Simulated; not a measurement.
# LiZn: stress in a strained cell

LiZn is deformed so: equal xx and yy strain of -1 %. What stress and forces result, by LAPW, PAW and all-electron datasets made for the crystal?

Computed with an electronic-structure code (DFT LDA, scalar-relativistic, unless a step's input says otherwise).

## Step 1: The structure to begin with

The structure is cubic, space group Fd-3m (No. 227). Conventional cell: a = 6.222 Å, b = 6.222 Å, c = 6.222 Å, α = 90.00°, β = 90.00°, γ = 90.00°. Li (site symmetry -43m) is surrounded by 4 Li at 2.69 Å and 4 Zn at 2.69 Å. Around Zn (site symmetry -43m) lie 4 Li at 2.69 Å and 4 Zn at 2.69 Å.

Structure file:

```cif
data_structure
_symmetry_space_group_name_H-M 'P 1'
_symmetry_Int_Tables_number 1
_cell_length_a 4.3996
_cell_length_b 4.3996
_cell_length_c 4.3996
_cell_angle_alpha 60.000
_cell_angle_beta 60.000
_cell_angle_gamma 60.000
_cell_volume 60.22
loop_
_atom_site_label
_atom_site_type_symbol
_atom_site_fract_x
_atom_site_fract_y
_atom_site_fract_z
_atom_site_occupancy
Li1 Li 0.50000 0.50000 0.50000 1
Li2 Li 0.75000 0.75000 0.75000 1
Zn1 Zn 0.00000 0.00000 0.00000 1
Zn2 Zn 0.25000 0.25000 0.25000 1
```

Atoms are numbered in the order of the input: Li1, Li2, Zn3, Zn4.

## Step 2: The deformed structure

Space group Fd-3m before, I4_1/amd after.

## Step 3: LAPW, all electrons

input.yaml reads:

```yaml
crystal:
  lattice:
    - [0.0, 3.07989, 3.111]
    - [3.07989, 0.0, 3.111]
    - [3.07989, 3.07989, 0.0]
  atoms:
    - { symbol: Li, position: [0.5, 0.5, 0.5] }
    - { symbol: Li, position: [0.75, 0.75, 0.75] }
    - { symbol: Zn, position: [0.0, 0.0, 0.0] }
    - { symbol: Zn, position: [0.25, 0.25, 0.25] }
kpoints:
  mp_grid: { grid: [9, 9, 9] }
  band_path:
    path:
      - [0.0, 0.0, 0.0]
      - [0.0, 0.5, 0.5]
      - [0.25, 0.75, 0.5]
      - [0.0, 0.5, 0.0]
      - [0.0, 0.0, 0.0]
      - [0.5, 0.5, 0.0]
      - [0.3725125, 0.6274875, 0.0]
      - [-0.3725125, 0.3725125, 0.0]
      - [0.0, 0.0, 0.0]
    npoints: 5
scf:
  occupations: { method: fermi_dirac, width: 0.08 }
hamiltonian:
  xc: lda
  pseudopotentials: { kind: all_electron, lapw: { basis_error: 0.0005 } }
output:
  forces: true
  stress: true
  eigenvalues: true
```

Launch:

```sh
$ dft run input.yaml --threads 1 --pin off --max-ram 4096MiB --backend cpu --events-out ev --progress --plain --runs-dir out
```

The program printed (excerpt; [...] marks lines left out):

```text
LAPW: plane waves up to 8.628 Å⁻¹, error target 5.0e-4 eV per atom; small_component_spin mean_spin; Li in spheres of 1.338 Å, 3 of its electrons in bands, Dirac shells []; Zn in spheres of 1.338 Å, 20 of its electrons in bands, Dirac shells []
[...]
Pseudopotentials: kind: all_electron
Pseudopotential: Li, LAPW, valence charge 3, Koelling and Harmon's equation, gaussian nucleus
Pseudopotential: Zn, LAPW, valence charge 20, Koelling and Harmon's equation, gaussian nucleus
Functional definition: SPW92
[...]
Crystal: 4 atoms, lattice volume = 59.020 Å³
Basis set: ecut = 283.60557526035313 eV, 625 PW (Γ), FFT grids on a1−a2, a2, a3, exchange–correlation at level 2
Bands: 28, of which v1, the nominal top of the filled ones, is band 23 counted from 1 (22 counted from 0)
Symmetry: 16 space group operations
Space group: I41/amd (ITA 141), of the structure as read, at distance tolerance 3.9e-5 Å
k-points: 75 of 729
[...]
SCF iter   1: F=—  HF=-98005.543907 eV  |F-HF|=—  |Δ(HF+E_count)|=         —  Δρ=2.08e-2  dr2=4.26e-1  ethr=9.25e-4  ⟨swp⟩=2.1  Hψ=13816  notcnv=0
[...]
SCF iter   9: F=-98004.862519 eV  HF=-98004.862519 eV  |F-HF|=5.04e-8  |Δ(HF+E_count)|=   1.45e-8  Δρ=3.47e-6  dr2=8.56e-9  ethr=2.61e-10  ⟨swp⟩=2.0  Hψ=5950  notcnv=0
[...]
NSCF: frozen V_eff on 41 k-points
SCF converged after 9 iterations
Free energy (F): -98004.862519 eV
[...]
E sigma→0 (E₀):  -98004.850998 eV
Entropy (-TS):   -0.023043 eV (-5.761 meV/atom)
Fermi energy:    7.532012 eV
[...]
--- Forces (eV/Å), atoms counted from 1 ---
  atom   1  Li     0.00000000    -0.00000000     0.00000000
  atom   2  Li     0.00000000    -0.00000000     0.00000000
  atom   3  Zn    -0.00000000     0.00000000     0.00000000
  atom   4  Zn    -0.00000000     0.00000000     0.00000000
[...]
--- Stress (GPa, compression-positive) ---
       -4.989128       0.000000       0.000000
        0.000000      -4.989128       0.000000
        0.000000       0.000000      -5.259765
  P = ⅓ Tr σ = -5.0793 GPa (-50.793 kbar)
--- Band table (eV; the first three rows and the last of 75) ---
[...]
```

Wall time 37 s (1 thread of Arm Neoverse V2, shared host); peak memory 0.59 GiB.

Result: pressure -5.08 GPa; no gap.

## Step 4: Frozen-core PAW

input.yaml reads:

```yaml
crystal:
  lattice:
    - [0.0, 3.07989, 3.111]
    - [3.07989, 0.0, 3.111]
    - [3.07989, 3.07989, 0.0]
  atoms:
    - { symbol: Li, position: [0.5, 0.5, 0.5] }
    - { symbol: Li, position: [0.75, 0.75, 0.75] }
    - { symbol: Zn, position: [0.0, 0.0, 0.0] }
    - { symbol: Zn, position: [0.25, 0.25, 0.25] }
kpoints:
  mp_grid: { grid: [9, 9, 9] }
scf:
  occupations: { method: fermi_dirac, width: 0.08 }
hamiltonian:
  xc: lda
  pseudopotentials: { kind: paw }
output:
  forces: true
  stress: true
  eigenvalues: true
  efg: { contact_densities: true }
```

Launch:

```sh
$ dft run input.yaml --threads 1 --pin off --max-ram 4096MiB --backend cpu --events-out ev --progress --plain --runs-dir out
```

The program printed (excerpt; [...] marks lines left out):

```text
[...]
Pseudopotentials: kind: paw
Pseudopotential: Li, paw, valence charge 3, recommended cutoff 420 eV (normal)
Pseudopotential: Zn, paw, valence charge 12, recommended cutoff 420 eV (normal)
Functional definition: SPW92
[...]
Crystal: 4 atoms, lattice volume = 59.020 Å³
Basis set: ecut = 420 eV, 1155 PW (Γ)
Bands: 19, of which v1, the nominal top of the filled ones, is band 15 counted from 1 (14 counted from 0)
Symmetry: 16 space group operations
Space group: I41/amd (ITA 141), of the structure as read, at distance tolerance 3.9e-5 Å
k-points: 75 of 729
[...]
SCF iter   1: F=—  HF=-6896.652934 eV  |F-HF|=—  |Δ(HF+E_count)|=         —  Δρ=5.39e-3  dr2=9.35e-3  ethr=1.77e-3  ⟨swp⟩=5.8  Hψ=6312  notcnv=0
[...]
SCF iter   7: F=-6896.640876 eV  HF=-6896.640876 eV  |F-HF|=8.27e-9  |Δ(HF+E_count)|=   6.98e-8  Δρ=9.57e-6  dr2=3.51e-8  ethr=3.33e-10  ⟨swp⟩=5.4  Hψ=6340  notcnv=0
[...]
  P = ⅓ Tr σ = -5.0809 GPa (-50.809 kbar)
--- PAW observables at the nuclei: V_zz in 10²¹ V/m², potentials from the cell's mean, atoms counted from 1 ---
  atom   1  Li V_zz =    +0.003279   η = 0.0000   by run symmetry: allowed
            electrostatic potential = -167.359905 V   contact ρ = 91.498628 e/Å³
  atom   2  Li V_zz =    +0.003279   η = 0.0000   by run symmetry: allowed
            electrostatic potential = -167.359905 V   contact ρ = 91.498628 e/Å³
  atom   3  Zn V_zz =    -0.029235   η = 0.0000   by run symmetry: allowed
            electrostatic potential = -3940.719047 V   contact ρ = 165761.908250 e/Å³
  atom   4  Zn V_zz =    -0.029235   η = 0.0000   by run symmetry: allowed
            electrostatic potential = -3940.719047 V   contact ρ = 165761.908250 e/Å³
--- Band table (eV; the first three rows and the last of 75) ---
  k-point 0: bands = ["-38.8671", "-38.8095", "-1.4853", "-1.1895", "-1.1895", "-1.1848", "-1.1705", "-1.1656", "-0.7923", "-0.7850", "-0.7850", "-0.6012", "-0.5963", "9.5667", "9.5667", "9.5949", "9.6813", "9.6813", "9.7334"]
[...]
```

Run time: 4.7 s. Hardware: 1 thread of Arm Neoverse V2, shared host; peak memory 0.38 GiB.

In short: pressure -5.08 GPa; no gap; Vzz Li1 0 (by symmetry or below 0.004), Zn3 -0.03 (η = 0.00) (10²¹ V/m²).

## Step 5: All-electron PAW on datasets made for the crystal

input.yaml: that of step 4 with these lines changed.

```diff
@@ -16,3 +16,3 @@
   xc: lda
-  pseudopotentials: { kind: paw }
+  pseudopotentials: { kind: all_electron, datasets: crystal }
 output:
```

Launch:

```sh
$ dft run input.yaml --threads 1 --pin off --max-ram 4096MiB --backend cpu --events-out ev --progress --plain --runs-dir out
```

The program printed (excerpt; [...] marks lines left out):

```text
[...]
Pseudopotentials: kind: all_electron
Pseudopotential: Li, paw, valence charge 1, recommended cutoff 260 eV (normal), Koelling and Harmon's equation, gaussian nucleus
Pseudopotential: Zn, paw, valence charge 12, recommended cutoff 260 eV (normal), Koelling and Harmon's equation, gaussian nucleus
Functional definition: SPW92
[...]
Crystal: 4 atoms, lattice volume = 59.020 Å³
Basis set: ecut = 260 eV, 537 PW (Γ)
Bands: 17, of which v1, the nominal top of the filled ones, is band 13 counted from 1 (12 counted from 0)
Symmetry: 16 space group operations
Space group: I41/amd (ITA 141), of the structure as read, at distance tolerance 3.9e-5 Å
k-points: 75 of 729
[...]
SCF iter   1: F=—  HF=-98005.403328 eV  |F-HF|=—  |Δ(HF+E_count)|=         —  Δρ=4.18e-2  dr2=1.35e0  ethr=5.46e-3  ⟨swp⟩=2.6  Hψ=6848  notcnv=0
[...]
        0.000000       0.000000      -5.257593
  P = ⅓ Tr σ = -5.0772 GPa (-50.772 kbar)
--- PAW observables at the nuclei: V_zz in 10²¹ V/m², potentials from the cell's mean, atoms counted from 1 ---
  atom   1  Li V_zz =    +0.002822   η = 0.0000   by run symmetry: allowed
            electrostatic potential = -167.016998 V   contact ρ = 91.505445 e/Å³
  atom   2  Li V_zz =    +0.002822   η = 0.0000   by run symmetry: allowed
            electrostatic potential = -167.016998 V   contact ρ = 91.505445 e/Å³
  atom   3  Zn V_zz =    -0.024435   η = 0.0000   by run symmetry: allowed
            electrostatic potential = -3937.407879 V   contact ρ = 165830.509627 e/Å³
  atom   4  Zn V_zz =    -0.024435   η = 0.0000   by run symmetry: allowed
            electrostatic potential = -3937.407879 V   contact ρ = 165830.509627 e/Å³
--- Band table (eV; the first three rows and the last of 75) ---
  k-point 0: bands = ["-0.0986", "0.2148", "0.2148", "0.2195", "0.2336", "0.2386", "0.6129", "0.6202", "0.6202", "0.8047", "0.8096", "10.9548", "10.9548", "10.9828", "11.0703"]
[...]
```

It took 8.6 s on 1 thread of Arm Neoverse V2, shared host; peak memory 0.47 GiB.

This run gives: pressure -5.08 GPa; no gap; Vzz Li1 0 (by symmetry or below 0.004), Zn3 -0.02 (η = 0.00) (10²¹ V/m²).

## Step 6: Side by side

Stress (GPa, compression positive):

| method | xx | yy | zz | yz | xz | xy |
| --- | --- | --- | --- | --- | --- | --- |
| LAPW | -4.99 | -4.99 | -5.26 | 0.00 | 0.00 | 0.00 |
| PAW | -4.99 | -4.99 | -5.26 | 0.00 | 0.00 | 0.00 |
| crystal datasets | -4.99 | -4.99 | -5.26 | 0.00 | 0.00 | 0.00 |

| method | pressure (GPa) | Vzz Zn3 (10²¹ V/m²) | SCF cycles, all passes |
| --- | --- | --- | --- |
| LAPW | -5.08 | – | 9 |
| PAW | -5.08 | -0.03 | 7 |
| crystal datasets | -5.08 | -0.02 | 9 |

## Step 7: Results

| quantity | value |
| --- | --- |
| pressure | LAPW -5.08, PAW -5.08, crystal datasets -5.08 GPa |
| largest shear or deviatoric stress (LAPW) | 0.18 GPa |

In words: The largest part of the stress beyond the pressure is 0.18 GPa in size, in the zz component; the atoms are carried along and not relaxed. No run of the undeformed cell stands beside it, so the pressure holds what the given cell had before the change. PAW: stress within 0.01 GPa of LAPW. Crystal datasets: stress within 0.01 GPa of LAPW.
